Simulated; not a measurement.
# BN, B71N72 defect cell: relaxing cell and atoms, relaxing the atoms and single point, part 2 of 4

Aim: for BN, B71N72 defect cell, 5 runs in a chain (relaxing cell and atoms, relaxing the atoms and single point).

DFT PBE+D3(BJ), scalar-relativistic, plane waves, PAW, and further levels as typed in the inputs. The steps go on from the part before.

### 3 B vacancy, charge -1, ground state

The COD entry's cell or inner coordinates are ideal or old and differ from later refinements, so a difference from it is no clean test against experiment.

It takes the final geometry of step 2: a supercell is built; 1 atom is removed.

The input, input.yaml:

```yaml
crystal:
  lattice:
    - [15.0113229044, 0.0, 0.0]
    - [-7.5056614522, 13.0001869796, 0.0]
    - [0.0, 0.0, 6.2870239995]
  atoms:
    - { symbol: B, position: [0.0555555556, 0.2777777778, 0.25] }
    - { symbol: B, position: [0.0555555556, 0.4444444444, 0.25] }
    - { symbol: B, position: [0.0555555556, 0.6111111111, 0.25] }
    - { symbol: B, position: [0.0555555556, 0.7777777778, 0.25] }
    - { symbol: B, position: [0.0555555556, 0.9444444444, 0.25] }
    - { symbol: B, position: [0.2222222222, 0.1111111111, 0.25] }
    - { symbol: B, position: [0.2222222222, 0.2777777778, 0.25] }
    - { symbol: B, position: [0.2222222222, 0.4444444444, 0.25] }
    - { symbol: B, position: [0.2222222222, 0.6111111111, 0.25] }
    - { symbol: B, position: [0.2222222222, 0.7777777778, 0.25] }
    - { symbol: B, position: [0.2222222222, 0.9444444444, 0.25] }
    - { symbol: B, position: [0.3888888889, 0.1111111111, 0.25] }
    - { symbol: B, position: [0.3888888889, 0.2777777778, 0.25] }
    - { symbol: B, position: [0.3888888889, 0.4444444444, 0.25] }
    - { symbol: B, position: [0.3888888889, 0.6111111111, 0.25] }
    - { symbol: B, position: [0.3888888889, 0.7777777778, 0.25] }
    - { symbol: B, position: [0.3888888889, 0.9444444444, 0.25] }
    - { symbol: B, position: [0.5555555556, 0.1111111111, 0.25] }
    - { symbol: B, position: [0.5555555556, 0.2777777778, 0.25] }
    - { symbol: B, position: [0.5555555556, 0.4444444444, 0.25] }
    - { symbol: B, position: [0.5555555556, 0.6111111111, 0.25] }
    - { symbol: B, position: [0.5555555556, 0.7777777778, 0.25] }
    - { symbol: B, position: [0.5555555556, 0.9444444444, 0.25] }
    - { symbol: B, position: [0.7222222222, 0.1111111111, 0.25] }
    - { symbol: B, position: [0.7222222222, 0.2777777778, 0.25] }
    - { symbol: B, position: [0.7222222222, 0.4444444444, 0.25] }
    - { symbol: B, position: [0.7222222222, 0.6111111111, 0.25] }
    - { symbol: B, position: [0.7222222222, 0.7777777778, 0.25] }
    - { symbol: B, position: [0.7222222222, 0.9444444444, 0.25] }
    - { symbol: B, position: [0.8888888889, 0.1111111111, 0.25] }
    - { symbol: B, position: [0.8888888889, 0.2777777778, 0.25] }
    - { symbol: B, position: [0.8888888889, 0.4444444444, 0.25] }
    - { symbol: B, position: [0.8888888889, 0.6111111111, 0.25] }
    - { symbol: B, position: [0.8888888889, 0.7777777778, 0.25] }
    - { symbol: B, position: [0.8888888889, 0.9444444444, 0.25] }
    - { symbol: B, position: [0.1111111111, 0.0555555556, 0.75] }
    - { symbol: B, position: [0.1111111111, 0.2222222222, 0.75] }
    - { symbol: B, position: [0.1111111111, 0.3888888889, 0.75] }
    - { symbol: B, position: [0.1111111111, 0.5555555556, 0.75] }
    - { symbol: B, position: [0.1111111111, 0.7222222222, 0.75] }
    - { symbol: B, position: [0.1111111111, 0.8888888889, 0.75] }
    - { symbol: B, position: [0.2777777778, 0.0555555556, 0.75] }
    - { symbol: B, position: [0.2777777778, 0.2222222222, 0.75] }
    - { symbol: B, position: [0.2777777778, 0.3888888889, 0.75] }
    - { symbol: B, position: [0.2777777778, 0.5555555556, 0.75] }
    - { symbol: B, position: [0.2777777778, 0.7222222222, 0.75] }
    - { symbol: B, position: [0.2777777778, 0.8888888889, 0.75] }
    - { symbol: B, position: [0.4444444444, 0.0555555556, 0.75] }
    - { symbol: B, position: [0.4444444444, 0.2222222222, 0.75] }
    - { symbol: B, position: [0.4444444444, 0.3888888889, 0.75] }
    - { symbol: B, position: [0.4444444444, 0.5555555556, 0.75] }
    - { symbol: B, position: [0.4444444444, 0.7222222222, 0.75] }
    - { symbol: B, position: [0.4444444444, 0.8888888889, 0.75] }
    - { symbol: B, position: [0.6111111111, 0.0555555556, 0.75] }
    - { symbol: B, position: [0.6111111111, 0.2222222222, 0.75] }
    - { symbol: B, position: [0.6111111111, 0.3888888889, 0.75] }
    - { symbol: B, position: [0.6111111111, 0.5555555556, 0.75] }
    - { symbol: B, position: [0.6111111111, 0.7222222222, 0.75] }
    - { symbol: B, position: [0.6111111111, 0.8888888889, 0.75] }
    - { symbol: B, position: [0.7777777778, 0.0555555556, 0.75] }
    - { symbol: B, position: [0.7777777778, 0.2222222222, 0.75] }
    - { symbol: B, position: [0.7777777778, 0.3888888889, 0.75] }
    - { symbol: B, position: [0.7777777778, 0.5555555556, 0.75] }
    - { symbol: B, position: [0.7777777778, 0.7222222222, 0.75] }
    - { symbol: B, position: [0.7777777778, 0.8888888889, 0.75] }
    - { symbol: B, position: [0.9444444444, 0.0555555556, 0.75] }
    - { symbol: B, position: [0.9444444444, 0.2222222222, 0.75] }
    - { symbol: B, position: [0.9444444444, 0.3888888889, 0.75] }
    - { symbol: B, position: [0.9444444444, 0.5555555556, 0.75] }
    - { symbol: B, position: [0.9444444444, 0.7222222222, 0.75] }
    - { symbol: B, position: [0.9444444444, 0.8888888889, 0.75] }
    - { symbol: "N", position: [0.0555555556, 0.1111111111, 0.75] }
    - { symbol: "N", position: [0.0555555556, 0.2777777778, 0.75] }
    - { symbol: "N", position: [0.0555555556, 0.4444444444, 0.75] }
    - { symbol: "N", position: [0.0555555556, 0.6111111111, 0.75] }
    - { symbol: "N", position: [0.0555555556, 0.7777777778, 0.75] }
    - { symbol: "N", position: [0.0555555556, 0.9444444444, 0.75] }
    - { symbol: "N", position: [0.2222222222, 0.1111111111, 0.75] }
    - { symbol: "N", position: [0.2222222222, 0.2777777778, 0.75] }
    - { symbol: "N", position: [0.2222222222, 0.4444444444, 0.75] }
    - { symbol: "N", position: [0.2222222222, 0.6111111111, 0.75] }
    - { symbol: "N", position: [0.2222222222, 0.7777777778, 0.75] }
    - { symbol: "N", position: [0.2222222222, 0.9444444444, 0.75] }
    - { symbol: "N", position: [0.3888888889, 0.1111111111, 0.75] }
    - { symbol: "N", position: [0.3888888889, 0.2777777778, 0.75] }
    - { symbol: "N", position: [0.3888888889, 0.4444444444, 0.75] }
    - { symbol: "N", position: [0.3888888889, 0.6111111111, 0.75] }
    - { symbol: "N", position: [0.3888888889, 0.7777777778, 0.75] }
    - { symbol: "N", position: [0.3888888889, 0.9444444444, 0.75] }
    - { symbol: "N", position: [0.5555555556, 0.1111111111, 0.75] }
    - { symbol: "N", position: [0.5555555556, 0.2777777778, 0.75] }
    - { symbol: "N", position: [0.5555555556, 0.4444444444, 0.75] }
    - { symbol: "N", position: [0.5555555556, 0.6111111111, 0.75] }
    - { symbol: "N", position: [0.5555555556, 0.7777777778, 0.75] }
    - { symbol: "N", position: [0.5555555556, 0.9444444444, 0.75] }
    - { symbol: "N", position: [0.7222222222, 0.1111111111, 0.75] }
    - { symbol: "N", position: [0.7222222222, 0.2777777778, 0.75] }
    - { symbol: "N", position: [0.7222222222, 0.4444444444, 0.75] }
    - { symbol: "N", position: [0.7222222222, 0.6111111111, 0.75] }
    - { symbol: "N", position: [0.7222222222, 0.7777777778, 0.75] }
    - { symbol: "N", position: [0.7222222222, 0.9444444444, 0.75] }
    - { symbol: "N", position: [0.8888888889, 0.1111111111, 0.75] }
    - { symbol: "N", position: [0.8888888889, 0.2777777778, 0.75] }
    - { symbol: "N", position: [0.8888888889, 0.4444444444, 0.75] }
    - { symbol: "N", position: [0.8888888889, 0.6111111111, 0.75] }
    - { symbol: "N", position: [0.8888888889, 0.7777777778, 0.75] }
    - { symbol: "N", position: [0.8888888889, 0.9444444444, 0.75] }
    - { symbol: "N", position: [0.1111111111, 0.0555555556, 0.25], spin: 0.666667 }
    - { symbol: "N", position: [0.1111111111, 0.2222222222, 0.25], spin: 0.666667 }
    - { symbol: "N", position: [0.1111111111, 0.3888888889, 0.25] }
    - { symbol: "N", position: [0.1111111111, 0.5555555556, 0.25] }
    - { symbol: "N", position: [0.1111111111, 0.7222222222, 0.25] }
    - { symbol: "N", position: [0.1111111111, 0.8888888889, 0.25] }
    - { symbol: "N", position: [0.2777777778, 0.0555555556, 0.25] }
    - { symbol: "N", position: [0.2777777778, 0.2222222222, 0.25] }
    - { symbol: "N", position: [0.2777777778, 0.3888888889, 0.25] }
    - { symbol: "N", position: [0.2777777778, 0.5555555556, 0.25] }
    - { symbol: "N", position: [0.2777777778, 0.7222222222, 0.25] }
    - { symbol: "N", position: [0.2777777778, 0.8888888889, 0.25] }
    - { symbol: "N", position: [0.4444444444, 0.0555555556, 0.25] }
    - { symbol: "N", position: [0.4444444444, 0.2222222222, 0.25] }
    - { symbol: "N", position: [0.4444444444, 0.3888888889, 0.25] }
    - { symbol: "N", position: [0.4444444444, 0.5555555556, 0.25] }
    - { symbol: "N", position: [0.4444444444, 0.7222222222, 0.25] }
    - { symbol: "N", position: [0.4444444444, 0.8888888889, 0.25] }
    - { symbol: "N", position: [0.6111111111, 0.0555555556, 0.25] }
    - { symbol: "N", position: [0.6111111111, 0.2222222222, 0.25] }
    - { symbol: "N", position: [0.6111111111, 0.3888888889, 0.25] }
    - { symbol: "N", position: [0.6111111111, 0.5555555556, 0.25] }
    - { symbol: "N", position: [0.6111111111, 0.7222222222, 0.25] }
    - { symbol: "N", position: [0.6111111111, 0.8888888889, 0.25] }
    - { symbol: "N", position: [0.7777777778, 0.0555555556, 0.25] }
    - { symbol: "N", position: [0.7777777778, 0.2222222222, 0.25] }
    - { symbol: "N", position: [0.7777777778, 0.3888888889, 0.25] }
    - { symbol: "N", position: [0.7777777778, 0.5555555556, 0.25] }
    - { symbol: "N", position: [0.7777777778, 0.7222222222, 0.25] }
    - { symbol: "N", position: [0.7777777778, 0.8888888889, 0.25] }
    - { symbol: "N", position: [0.9444444444, 0.0555555556, 0.25], spin: 0.666666 }
    - { symbol: "N", position: [0.9444444444, 0.2222222222, 0.25] }
    - { symbol: "N", position: [0.9444444444, 0.3888888889, 0.25] }
    - { symbol: "N", position: [0.9444444444, 0.5555555556, 0.25] }
    - { symbol: "N", position: [0.9444444444, 0.7222222222, 0.25] }
    - { symbol: "N", position: [0.9444444444, 0.8888888889, 0.25] }
magnetization:
  spin_polarized: true
total_charge: -1
scf:
  occupations: { method: explicit, values: { up: [[1, 1, 1]], down: [[1, 0, 0]] } }
  n_extra_bands: 6
output:
  forces: true
  stress: false
  eigenvalues: true
kpoints:
  mp_grid: { grid: [1, 1, 1] }
hamiltonian:
  xc: pbe
  dispersion: d3bj
relax:
  f_tol: 0.01
  max_steps: 60
```

Command:

```console
$ dft run input.yaml --threads 8 --pin off --max-ram 20480MiB --backend cpu --events-out ev --progress --plain --runs-dir out
```

What it wrote, cut to the lines that bear on the results:

```text
Warning: RAYON_NUM_THREADS=8 ignored (pool sized by the plan → 8); use --threads N
scf.n_extra_bands = 6 over 288 filled bands (N_el = 574.0): the run solves 294 bands
[...]
Pseudopotentials: kind: paw
Pseudopotential: B, paw, valence charge 3, recommended cutoff 420 eV (normal), B.paw
Pseudopotential: N, paw, valence charge 5, recommended cutoff 420 eV (normal), N.paw
Functional definition: PBE
[...]
Crystal: 143 atoms, lattice volume = 1226.913 Å³
[...]
    - { symbol: N, position: [0.939172476310534, 0.05291957148860041, 0.24999999999999997] }
    - { symbol: N, position: [0.943956907121329, 0.22267073856808653, 0.24999999999999997] }
    - { symbol: N, position: [0.9443696189818765, 0.3890878094520756, 0.24999999999999997] }
    - { symbol: N, position: [0.9444517961025458, 0.5555592313846063, 0.24999999999999997] }
    - { symbol: N, position: [0.9443696189818767, 0.7219484761964677, 0.24999999999999997] }
    - { symbol: N, position: [0.943956907121329, 0.8879528352199091, 0.24999999999999997] }
```

It took 1.8 min on 8 threads of Arm Neoverse N1, shared host; peak memory 2.5 GiB.

Relaxation path:

```csv
step,E - E(step 1) (eV/cell),largest force component (eV/Å)
1,0.0000,2.2660
2,-0.3251,1.2357
3,-0.4499,0.1064
4,-0.4504,0.0918
5,-0.4515,0.0029
6,-0.4515,0.0029
```

Step 1 is the start.

[end of part 2 of 4]
